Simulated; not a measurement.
# Ge2W: from the listed structure to its properties, part 2 of 3

The task, for Ge2W: find the equilibrium cell, compute bands, density of states and charges and compare with the cell as listed.

DFT r2SCAN, scalar-relativistic, plane waves, PAW. The steps go on from the part before.

## 4. The relaxation

The COD entry's cell or inner coordinates are ideal or old and differ from later refinements, so a difference from it is no clean test against experiment.

Contents of input.yaml:

```yaml
crystal:
  lattice:
    - [-1.6626710673, 1.6626710673, 4.0854735388]
    - [1.6626710673, -1.6626710673, 4.0854735388]
    - [1.6626710673, 1.6626710673, -4.0854735388]
  atoms:
    - { symbol: Ge, position: [0.3378746137, 0.3378746137, 0.0] }
    - { symbol: Ge, position: [0.6621253863, 0.6621253863, 0.0] }
    - { symbol: W, position: [0.0, 0.0, 0.0] }
basis:
  ecutwfc: 500
kpoints:
  mp_grid: { grid: [18, 18, 18] }
hamiltonian:
  xc: r2scan
scf:
  occupations: { method: gaussian, width: 0.1 }
output:
  forces: true
  stress: true
  eigenvalues: true
relax:
  adjacent_minimum: "off"
  f_tol: 0.005
  max_steps: 80
  cell: { stress_tol: 0.05 }
```

Launch:

```bash
> dft run input.yaml --threads 1 --pin off --max-ram 2560MiB --backend cpu --events-out ev --progress --plain --runs-dir out
```

The log of the run:

```text
Warning: RAYON_NUM_THREADS=1 ignored (pool sized by the plan → 1); use --threads N
basis.fft_grid_basis auto: the FFT boxes are laid along the combinations [[1, 0, 1], [0, 1, 1], [0, 0, 1]] of the cell's own vectors, 3.325, 3.325 and 4.714 Å long. The dense box has 25×25×36 points. Along the cell's own vectors, as sized, it would have 36×36×36, 2.07 times as many. Of the 16 symmetry operations that the crystal satisfies within crystal.symmetry.tolerance (time reversal apart; of a slab, those that keep its plane) the dense box along the cell's own vectors carries 16, and the one as laid loses 12 of those. basis.fft_grid_basis: typed keeps the cell's own vectors: state it where this run's energies or levels are differenced outside the engine with another run's, or held beside a run that keeps those vectors.
Engine: dft, aarch64-unknown-linux-gnu
Pseudopotentials: kind: paw
Pseudopotential: Ge, paw, valence charge 14, recommended cutoff 500 eV (meta_gga), Ge.paw
Pseudopotential: W, paw, valence charge 14, recommended cutoff 500 eV (meta_gga), W.paw
Functional definition: r2SCAN
  parameter k0 = 0.174
  parameter k1 = 0.065
  parameter a1 = 4.9479
  exchange = r2scan_x(k0 = k0, k1 = k1, a1 = a1)
  correlation = r2scan_c
Crystal: 3 atoms, lattice volume = 45.177 Å³
Basis set: ecut = 500 eV, 1147 PW (Γ), FFT grids on a1+a3, a2+a3, a3, exchange–correlation on 100×100×144 points (64 copies of the dense FFT grid, shifted against one another)
Bands: 26, of which v1, the nominal top of the filled ones, is band 21 counted from 1 (20 counted from 0)
Symmetry: 16 space group operations
Space group: I4/mmm (ITA 139), of the structure as read, at distance tolerance 3.6e-5 Å
k-points: 480 of 5832
Non-local potential: Ge, projectors of the file, l = 0: 2, l = 1: 2, l = 2: 3, l = 3: 1
Non-local potential: W, projectors of the file, l = 0: 3, l = 1: 2, l = 2: 2, l = 3: 1
PAW form: soft (Blöchl's): semilocal exchange-correlation on the pseudo side does not see the compensation charge
PAW frozen core: Ge, regenerated for the run's functional (the file was generated under x = pbe(κ = 0.804, μ = 0.2195149727645171), c = pbe(β = 0.06672455060314922))
PAW frozen core: W, regenerated for the run's functional (the file was generated under x = pbe(κ = 0.804, μ = 0.2195149727645171), c = pbe(β = 0.06672455060314922))
PAW one-centre angular grid: Ge, 590 points (default); XC on 160 Gauss nodes
PAW one-centre angular grid: W, 590 points (default); XC on 160 Gauss nodes
Initial density: superposition of atomic densities (neutral atoms: chi_scale 0, normalization atom), corrected by the library's trained network
Initial wavefunctions: pseudopotential atomic-orbital guess
Functional: x = r2scan, c = r2scan; τ floored in thin density (d = 2e-4 eV/Å³)
SCF iter   1: F=—  HF=-19002.678092 eV  |F-HF|=—  |Δ(HF+E_count)|=         —  Δρ=9.32e-3  dr2=2.03e-2  dr2_τ=4.96e-2  ethr=1.77e-3  ⟨swp⟩=5.3  Hψ=56594  notcnv=0
preconditioner: auto → Kerker (q_TF=auto, 2.695 Å⁻¹)  [metal: Δε(μ)=0.013 eV  Ē_g=20.760 eV  σ=0.100 eV  W_gap=0.07  n_scr=14 (ndim 8)  ℏωp=32.2 eV  f_vac=0.000  D(μ)=0.57/eV (n_scr^D=0)]
SCF iter   2: F=—  HF=-19002.731203 eV  |F-HF|=—  |Δ(HF+E_count)|=   5.31e-2  Δρ=4.13e-3  dr2=3.39e-3  dr2_τ=1.96e-4  ethr=4.82e-5  ⟨swp⟩=2.0  Hψ=26471  notcnv=0  defer=409
SCF iter   3: F=—  HF=-19002.732127 eV  |F-HF|=—  |Δ(HF+E_count)|=   9.24e-4  Δρ=1.85e-3  dr2=5.12e-4  dr2_τ=2.85e-5  ethr=8.07e-6  ⟨swp⟩=2.0  Hψ=14214  notcnv=0  defer=409
SCF iter   4: F=—  HF=-19002.732467 eV  |F-HF|=—  |Δ(HF+E_count)|=   3.40e-4  Δρ=4.66e-4  dr2=5.27e-5  dr2_τ=9.67e-6  ethr=1.22e-6  ⟨swp⟩=3.0  Hψ=21861  notcnv=0  defer=409
SCF iter   5: F=—  HF=-19002.732525 eV  |F-HF|=—  |Δ(HF+E_count)|=   5.75e-5  Δρ=1.14e-4  dr2=4.51e-6  dr2_τ=1.52e-7  ethr=1.26e-7  ⟨swp⟩=2.0  Hψ=20914  notcnv=0  defer=409
SCF iter   6: F=—  HF=-19002.732529 eV  |F-HF|=—  |Δ(HF+E_count)|=   4.06e-6  Δρ=2.34e-5  dr2=4.50e-7  dr2_τ=1.44e-8  ethr=1.07e-8  ⟨swp⟩=2.0  Hψ=21216  notcnv=0  defer=409
SCF iter   7: F=-19002.732529 eV  HF=-19002.732529 eV  |F-HF|=2.14e-9  |Δ(HF+E_count)|=   1.30e-8  Δρ=6.05e-6  dr2=1.99e-8  dr2_τ=2.21e-9  ethr=2.38e-10  ⟨swp⟩=8.7  Hψ=49703  notcnv=0
SCF 1 converged in 7 iterations: F = -19002.732529 eV  dr2 = 1.99e-8
relax step   1: F+E_penalty+E_count = -19002.73252883 eV  Δ(F+E_penalty+E_count) = +0.000e0 eV  max|allowed force component| = 2.808e-2 eV/Å  Δτ_max = 0.0000 Å  P = +0.014 GPa  Ω = 45.177 Å³  (7 SCF iters, dr2 threshold 1.00e-7 eV, accepted)
Crystal: 3 atoms, lattice volume = 45.150 Å³
Initial density: handed on by an earlier stage of this run
Initial wavefunctions: those handed on with the density
iter 1 solved again at ethr=1.12e-7 eV; its pass at ethr=3.10e-3 eV (dr2=4.70e-5 eV) is discarded
SCF iter   1: F=—  HF=-19002.732455 eV  |F-HF|=—  |Δ(HF+E_count)|=         —  Δρ=4.55e-4  dr2=6.59e-5  dr2_τ=1.95e-4  ethr=1.12e-7  ⟨swp⟩=2.9  Hψ=59336  notcnv=0
preconditioner: auto → Kerker (q_TF=auto, 2.696 Å⁻¹)  [metal: Δε(μ)=0.026 eV  Ē_g=20.697 eV  σ=0.100 eV  W_gap=0.15  n_scr=14 (ndim 8)  ℏωp=32.2 eV  f_vac=0.000  D(μ)=0.60/eV (n_scr^D=2)]
SCF iter   2: F=—  HF=-19002.732600 eV  |F-HF|=—  |Δ(HF+E_count)|=   1.45e-4  Δρ=2.20e-4  dr2=1.56e-5  dr2_τ=7.65e-7  ethr=1.12e-7  ⟨swp⟩=2.0  Hψ=22091  notcnv=0
SCF iter   3: F=—  HF=-19002.732599 eV  |F-HF|=—  |Δ(HF+E_count)|=   1.15e-6  Δρ=7.08e-5  dr2=2.69e-6  dr2_τ=1.07e-7  ethr=3.72e-8  ⟨swp⟩=2.0  Hψ=14227  notcnv=0
SCF iter   4: F=-19002.732598 eV  HF=-19002.732598 eV  |F-HF|=5.65e-8  |Δ(HF+E_count)|=   4.37e-7  Δρ=1.81e-5  dr2=1.29e-7  dr2_τ=5.98e-9  ethr=7.14e-10  ⟨swp⟩=3.0  Hψ=52449  notcnv=0
SCF 2 converged in 4 iterations: F = -19002.732598 eV  dr2 = 1.29e-7
relax step   2: F+E_penalty+E_count = -19002.73259826 eV  Δ(F+E_penalty+E_count) = -6.943e-5 eV  max|allowed force component| = 1.210e-2 eV/Å  Δτ_max = 0.0016 Å  P = +0.067 GPa  Ω = 45.150 Å³  energy of the carried Pulay correction = +1.393e-5 eV  (4 SCF iters, dr2 threshold 3.00e-7 eV, accepted)
Crystal: 3 atoms, lattice volume = 45.170 Å³
iter 1 solved again at ethr=1.77e-8 eV; its pass at ethr=3.10e-3 eV (dr2=7.44e-6 eV) is discarded
SCF iter   1: F=—  HF=-19002.732632 eV  |F-HF|=—  |Δ(HF+E_count)|=         —  Δρ=1.88e-4  dr2=1.11e-5  dr2_τ=3.92e-5  ethr=1.77e-8  ⟨swp⟩=3.0  Hψ=59907  notcnv=0
preconditioner: auto → Kerker (q_TF=auto, 2.695 Å⁻¹)  [metal: Δε(μ)=0.026 eV  Ē_g=20.695 eV  σ=0.100 eV  W_gap=0.14  n_scr=14 (ndim 8)  ℏωp=32.2 eV  f_vac=0.000  D(μ)=0.59/eV (n_scr^D=0)]
SCF iter   2: F=—  HF=-19002.732664 eV  |F-HF|=—  |Δ(HF+E_count)|=   3.15e-5  Δρ=8.94e-5  dr2=2.58e-6  dr2_τ=1.27e-7  ethr=1.77e-8  ⟨swp⟩=2.0  Hψ=22103  notcnv=0
SCF iter   3: F=—  HF=-19002.732663 eV  |F-HF|=—  |Δ(HF+E_count)|=   1.96e-7  Δρ=2.89e-5  dr2=4.49e-7  dr2_τ=1.72e-8  ethr=6.14e-9  ⟨swp⟩=2.0  Hψ=14386  notcnv=0
SCF iter   4: F=-19002.732663 eV  HF=-19002.732663 eV  |F-HF|=1.50e-8  |Δ(HF+E_count)|=   8.25e-8  Δρ=7.39e-6  dr2=2.64e-8  dr2_τ=1.19e-9  ethr=3.52e-10  ⟨swp⟩=5.0  Hψ=45790  notcnv=0
SCF 3 converged in 4 iterations: F = -19002.732663 eV  dr2 = 2.64e-8
relax step   3: F+E_penalty+E_count = -19002.73266325 eV  Δ(F+E_penalty+E_count) = -6.499e-5 eV  max|allowed force component| = 1.270e-3 eV/Å  Δτ_max = 0.0005 Å  P = +0.003 GPa  Ω = 45.170 Å³  energy of the carried Pulay correction = +3.458e-6 eV  (4 SCF iters, dr2 threshold 1.48e-7 eV, accepted)
Initial wavefunctions: pseudopotential atomic-orbital guess (no wavefunctions were taken with the density)
iter 1 solved again at ethr=1.46e-8 eV; its pass at ethr=3.10e-3 eV (dr2=6.12e-6 eV) is discarded
SCF iter   1: F=—  HF=-19002.732658 eV  |F-HF|=—  |Δ(HF+E_count)|=         —  Δρ=7.37e-6  dr2=2.56e-8  dr2_τ=7.57e-9  ethr=1.46e-8  ⟨swp⟩=3.6  Hψ=86544  notcnv=0
preconditioner: auto → Kerker (q_TF=auto, 2.695 Å⁻¹)  [metal: Δε(μ)=0.026 eV  Ē_g=20.695 eV  σ=0.100 eV  W_gap=0.14  n_scr=14 (ndim 8)  ℏωp=32.2 eV  f_vac=0.000  D(μ)=0.58/eV (n_scr^D=0)]
SCF iter   2: F=—  HF=-19002.732659 eV  |F-HF|=—  |Δ(HF+E_count)|=   7.04e-7  Δρ=4.57e-6  dr2=1.12e-8  dr2_τ=5.82e-10  ethr=6.09e-11  ⟨swp⟩=2.1  Hψ=20901  notcnv=0
SCF iter   3: F=—  HF=-19002.732659 eV  |F-HF|=—  |Δ(HF+E_count)|=  4.22e-10  Δρ=2.07e-6  dr2=2.82e-9  dr2_τ=7.88e-11  ethr=2.67e-11  ⟨swp⟩=2.3  Hψ=20130  notcnv=0
SCF iter   4: F=—  HF=-19002.732659 eV  |F-HF|=—  |Δ(HF+E_count)|=  2.69e-10  Δρ=4.73e-7  dr2=3.93e-11  dr2_τ=7.28e-12  ethr=6.72e-12  ⟨swp⟩=3.0  Hψ=22167  notcnv=0
SCF iter   5: F=-19002.732659 eV  HF=-19002.732659 eV  |F-HF|=7.28e-12  |Δ(HF+E_count)|=  1.46e-11  Δρ=8.22e-8  dr2=3.08e-12  dr2_τ=1.82e-13  ethr=1.00e-12  ⟨swp⟩=6.2  Hψ=51831  notcnv=0
SCF 4 converged in 5 iterations: F = -19002.732659 eV  dr2 = 3.08e-12
relax step   4: F+E_penalty+E_count = -19002.73265887 eV  Δ(F+E_penalty+E_count) = +4.383e-6 eV  max|allowed force component| = 1.235e-3 eV/Å  Δτ_max = 0.0000 Å  P = +0.003 GPa  Ω = 45.170 Å³  stress off target by 6.74e-3 GPa  SCF on the basis re-selected at this cell (its energy is not comparable with the rows above)  (5 SCF iters)
basis re-selected at this cell: Δ(F+E_penalty+E_count) = +4.383e-6 eV, ΔP = -0.000 GPa vs the last step (what re-selecting the basis moved, of the pressure what is left beyond the Pulay correction that the steps carried, after the strain that the cell walked since its last selection, with what the two solves' SCF thresholds leave and, on support functions, any second-order correction that the steps lacked; it is no measure of the basis error at this ecutwfc). This SCF's stress stands 6.74e-3 GPa from its target on what of the cell is left free (relax.cell.stress_tol is 5.00e-2 GPa) and its largest allowed force component is 1.24e-3 eV/Å (relax.f_tol is 5.00e-3 eV/Å): within both
SCF converged after 5 iterations
Free energy (F): -19002.732659 eV
Harris-Foulkes:  -19002.732659 eV  (|F-HF|=7.28e-12)
Internal energy: -19002.729736 eV  (E = F + TS)
E sigma→0 (E₀):  -19002.731198 eV
Entropy (-TS):   -0.002923 eV (-0.974 meV/atom)
Fermi energy:    17.743154 eV
--- Per-component energies (eV) ---
  E_band       = -228.621139
  E_kinetic    = 678.154691
  E_local      = -4467.958715  (includes V_loc(G=0)·N_el)
  E_nonlocal   = 843.694791
  E_hartree    = 1941.393953
  E_xc         = -389.533187
  E_vxc        = -399.595529  (∫ρ·V_xc dr)
  E_paw        = -12663.177815  (= ΣΔE_a)
  E_vpaw       = -787.134896  (= ΣTr[D̂ρ^β])
  E_aug_tail   = -0.000015  (compensation charges beyond the density's cutoff)
  E_vtau       = 21.430639  (kinetic-family band-sum trace: ∫τ·v_τ [+ j·A + Jᵃ·Aᵃ] dr)
  E_ewald      = -4942.543957
  E_core_change = -2.759480  (= ΣΔE_core)
  E_smearing   = -0.002923  (= −TS)
  E_closure    = 0.000000  (closes the sum)
  Σ components = -19002.732659   (vs F -19002.732659, Δ=0.00e0)
--- Forces (eV/Å), atoms counted from 1 ---
  atom   1  Ge     0.00000000    -0.00000000    -0.00123504
  atom   2  Ge     0.00000000    -0.00000000     0.00123504
  atom   3  W     -0.00000000     0.00000000     0.00000000
  max |Σ_I F_I| component: 9.71e-17 eV/Å
--- Stress (GPa, compression-positive) ---
        0.006735       0.000000      -0.000000
        0.000000       0.006735       0.000000
        0.000000       0.000000      -0.004021
  P = ⅓ Tr σ = 0.0031 GPa (0.031 kbar)
--- Band table (eV; the first three rows and the last of 480) ---
  k-point 0: bands = ["-58.1817", "-21.8124", "-21.8023", "-21.8023", "-7.8333", "-7.8248", "-7.8049", "-7.7786", "-7.7786", "-7.7486", "-7.7383", "-7.7383", "-7.7337", "-7.6872", "2.9174", "11.0147", "12.6582", "14.8150", "15.0063", "15.0063", "18.3715", "20.2196", "21.0665", "21.0665", "22.0355", "22.9984"]
  k-point 1: bands = ["-58.1814", "-21.8114", "-21.8070", "-21.8065", "-7.8343", "-7.8226", "-7.8062", "-7.7810", "-7.7783", "-7.7457", "-7.7430", "-7.7395", "-7.7283", "-7.6862", "3.0159", "11.1057", "12.4604", "14.8048", "14.8240", "15.2694", "17.9115", "19.9417", "20.9943", "21.1253", "22.0139", "22.6801"]
  k-point 2: bands = ["-58.1805", "-21.8203", "-21.8185", "-21.8086", "-7.8397", "-7.8166", "-7.8078", "-7.7860", "-7.7771", "-7.7481", "-7.7427", "-7.7396", "-7.7215", "-7.6829", "3.3078", "11.3602", "12.0616", "14.2857", "14.8574", "15.7889", "16.8365", "19.4728", "20.9958", "21.2707", "21.9249", "22.4357"]
  k-point 479: bands = ["-58.1816", "-21.8219", "-21.8025", "-21.8025", "-7.8945", "-7.8370", "-7.8277", "-7.8277", "-7.8232", "-7.7223", "-7.6969", "-7.6917", "-7.6917", "-7.6705", "5.0808", "5.9849", "14.5563", "15.7919", "16.8755", "16.8755", "17.2204", "17.2204", "18.4192", "20.8274", "22.0478", "25.7304"]
--- Relaxed structure (3 steps of the walk, 3 accepted, 1 SCFs on fresh bases) ---
  F+E_penalty+E_count = -19002.73265887 eV   max|allowed force component| = 1.235e-3 eV/Å   (the final SCF, on the basis selected at the relaxed cell)
  cell:  # Å, volume = 45.1701 Å³
    - [-1.6615736506845094, 1.6615736506845094, 4.090271509255406]
    - [1.6615736506845094, -1.6615736506845094, 4.090271509255406]
    - [1.6615736506845094, 1.6615736506845094, -4.090271509255406]
  atoms:
    - { symbol: Ge, position: [0.3377437929629956, 0.3377437929629956, -8.741300990950523e-36] }
    - { symbol: Ge, position: [0.6622562070370043, 0.6622562070370043, -2.4338080150467217e-35] }
    - { symbol: W, position: [8.845993511635536e-21, 8.845993511635567e-21, 2.6846824782794484e-35] }
```

It took 4.4 min on 1 thread of Arm Neoverse V1, shared host; peak memory 0.89 GiB.

The steps of the relaxation:

```csv
step,E - E(step 1) (eV/cell),largest force component (eV/Å),pressure (GPa),volume (Å³)
1,0.0000,0.0281,0.01,45.18
2,-0.0001,0.0121,0.07,45.15
3,-0.0001,0.0013,0.00,45.17
4,-0.0001,0.0012,0.00,45.17
```

Step 1 is the start. Step 4 repeats the geometry before it on a plane-wave basis chosen anew for that cell, so its energy need not be comparable with the rows above.

Lengths and angles in the start's conventional setting:

|  | before | after | change |
| --- | --- | --- | --- |
| a (Å) | 3.325 | 3.323 | -0.1 % |
| b (Å) | 3.325 | 3.323 | -0.1 % |
| c (Å) | 8.171 | 8.181 | +0.1 % |
| volume (Å³/atom) | 15.06 | 15.06 | 0.0 % |
| shortest distance (Å) | 2.649 | 2.655 | +0.2 % |
| space group (0.01 Å) | I4/mmm | I4/mmm | same |

The run keeps the 16 symmetry operations of the start, so it could not have lowered the symmetry.

(Part 2 of 3 ends here.)
